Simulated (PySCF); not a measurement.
**RaH at other levels of theory**

What do other methods print for RaH?

The runs use PySCF 2.14.0; method and basis as typed in the scripts.

2 further runs of the same task are left out: 2 that didn't finish.

**1. The starting structure**

RaH: 2 atoms, charge 0, spin multiplicity 2.

Bond lengths: Ra1–H2 2.190 Å.

**2. Base script**

File input.py:

```python
from pyscf import gto, dft, tdscf

mol = gto.M(
    atom='Ra 0 0 0; H 0 0 2.19',
    basis='jorge-dzp',
    charge=0,
    spin=1,
    verbose=4,
)
mf = dft.UKS(mol, xc='lc_wpbe')
mf.kernel()
td = tdscf.TDA(mf)
td.nstates = 4
td.kernel()
td.analyze()
mf.dip_moment()
print('orbital energies (hartree):', [e[max(0, n-3):n+3].round(4) for e, n in zip(mf.mo_energy, mol.nelec)])
```

On the command line:

```bash
$ python input.py
```

Output:

```text
PySCF version 2.14.0

[INPUT] verbose = 4
[INPUT] num. atoms = 2
[INPUT] num. electrons = 89
[INPUT] charge = 0
[INPUT] spin (= nelec alpha-beta = 2S) = 1
[INPUT] symmetry False subgroup None
[INPUT] Mole.unit = angstrom
[INPUT] Symbol           X                Y                Z      unit          X                Y                Z       unit  Magmom
[INPUT]  1 Ra     0.000000000000   0.000000000000   0.000000000000 AA    0.000000000000   0.000000000000   0.000000000000 Bohr   0.0
[INPUT]  2 H      0.000000000000   0.000000000000   2.190000000000 AA    0.000000000000   0.000000000000   4.138500212797 Bohr   0.0

nuclear repulsion = 21.2637418086575
number of shells = 23
number of NR pGTOs = 151
number of NR cGTOs = 59
basis = jorge-dzp
ecp = {}

******** <class 'pyscf.dft.uks.UKS'> ********
method = UKS
initial guess = minao
damping factor = 0
level_shift factor = 0
DIIS = <class 'pyscf.scf.diis.CDIIS'>
diis_start_cycle = 1
diis_space = 8
diis_damp = 0
SCF conv_tol = 1e-09
SCF conv_tol_grad = None
SCF max_cycles = 50
direct_scf = True
direct_scf_tol = 1e-13
number electrons alpha = 45  beta = 44
XC library pyscf.dft.libxc version 7.0.0
    S. Lehtola, C. Steigemann, M. J.T. Oliveira, and M. A.L. Marques.,  SoftwareX 7, 1–5 (2018)
XC functionals = lc_wpbe
    O. A. Vydrov and G. E. Scuseria.,  J. Chem. Phys. 125, 234109 (2006)
radial grids:
    Treutler-Ahlrichs [JCP 102, 346 (1995); DOI:10.1063/1.469408] (M4) radial grids

becke partition: Becke, JCP 88, 2547 (1988); DOI:10.1063/1.454033
pruning grids: <function nwchem_prune>
grids dens level: 3
symmetrized grids: False
atomic radii adjust function: <function treutler_atomic_radii_adjust>
small_rho_cutoff = 0
Set gradient conv threshold to 3.16228e-05
tot grids = 34792
init E= -21663.4417658304
[... the frontier-level lines of each cycle are left out ...]

cycle= 1 E= -23086.090737656  delta_E= -1.42e+03  |g|= 15.3  |ddm|= 5.47
cycle= 2 E= -23086.1800853976  delta_E= -0.0893  |g|= 0.0964  |ddm|= 2.43
cycle= 3 E= -23086.1849166757  delta_E= -0.00483  |g|= 0.0219  |ddm|= 0.297
cycle= 4 E= -23086.1857739864  delta_E= -0.000857  |g|= 0.00895  |ddm|= 0.114
cycle= 5 E= -23086.1863151401  delta_E= -0.000541  |g|= 0.00247  |ddm|= 0.11
cycle= 6 E= -23086.186342995  delta_E= -2.79e-05  |g|= 0.000614  |ddm|= 0.0261
cycle= 7 E= -23086.1863437072  delta_E= -7.12e-07  |g|= 0.00023  |ddm|= 0.00294
cycle= 8 E= -23086.1863438673  delta_E= -1.6e-07  |g|= 8.69e-05  |ddm|= 0.00116
cycle= 9 E= -23086.1863438938  delta_E= -2.65e-08  |g|= 3.14e-05  |ddm|= 0.000549
cycle= 10 E= -23086.1863438977  delta_E= -3.88e-09  |g|= 7.6e-06  |ddm|= 0.000263
cycle= 11 E= -23086.1863438979  delta_E= -2.18e-10  |g|= 7.32e-07  |ddm|= 8.75e-05
Extra cycle  E= -23086.1863438979  delta_E= -2.91e-11  |g|= 2.6e-07  |ddm|= 6.18e-06
converged SCF energy = -23086.1863438979  <S^2> = 0.75031065  2S+1 = 2.0003106

******** <class 'pyscf.tdscf.uks.TDA'> for <class 'pyscf.dft.uks.UKS'> ********
nstates = 4
deg_eia_thresh = 1.000e-03
wfnsym = None
conv_tol = 1e-05
eigh lindep = 1e-12
eigh level_shift = 0
eigh max_cycle = 100

Excitation energies (eV)
[1.77932142 1.77936581 2.22026625 2.22026625]

** Excitation energies and oscillator strengths **
Excited State   1:      1.77932 eV    696.81 nm  f=0.0000
      45a ->   46a      0.99814
Excited State   2:      1.77937 eV    696.79 nm  f=0.0000
      45a ->   47a     -0.99814
Excited State   3:      2.22027 eV    558.42 nm  f=0.0009
      45a ->   48a      0.99621
Excited State   4:      2.22027 eV    558.42 nm  f=0.0009
      45a ->   49a     -0.99621

** Transition electric dipole moments (AU) **
state          X           Y           Z        Dip. S.      Osc.
  1        -0.0000     -0.0000     -0.0000      0.0000      0.0000
  2         0.0000      0.0000      0.0000      0.0000      0.0000
  3        -0.1258     -0.0120      0.0000      0.0160      0.0009
  4        -0.0120      0.1258     -0.0000      0.0160      0.0009

** Transition velocity dipole moments (imaginary part, AU) **
state          X           Y           Z        Dip. S.      Osc.
  1         0.0000      0.0000      0.0000      0.0000      0.0000
  2        -0.0000     -0.0000     -0.0000      0.0000      0.0000
  3         0.0129      0.0012     -0.0000      0.0002      0.0014
  4         0.0012     -0.0129      0.0000      0.0002      0.0014

** Transition magnetic dipole moments (imaginary part, AU) **
state          X           Y           Z
  1        -0.0000      0.0000      0.0000
  2         0.0000     -0.0000      0.0000
  3        -0.0652      0.6811      0.0000
  4         0.6811      0.0652     -0.0000
Dipole moment(X, Y, Z, Debye):  0.00000, -0.00000, -5.24983
orbital energies (hartree): [array([-0.7644, -0.2829, -0.152 ,  0.1031,  0.1031,  0.1187]), array([-0.7647, -0.761 , -0.2785,  0.005 ,  0.1153,  0.1153])]
```

Wall time 26 s (1 thread, shared host).

It gives: E(SCF) = -23086.186344 Eh, 11 cycles, ⟨S²⟩ = 0.750, μ = 5.25 D, excitations 1.78, 1.78, 2.22, 2.22 eV.

No relativity is included for the heavy element. The bond length is a typed value, not an optimised one.

(Continued in part 2 of 3.)
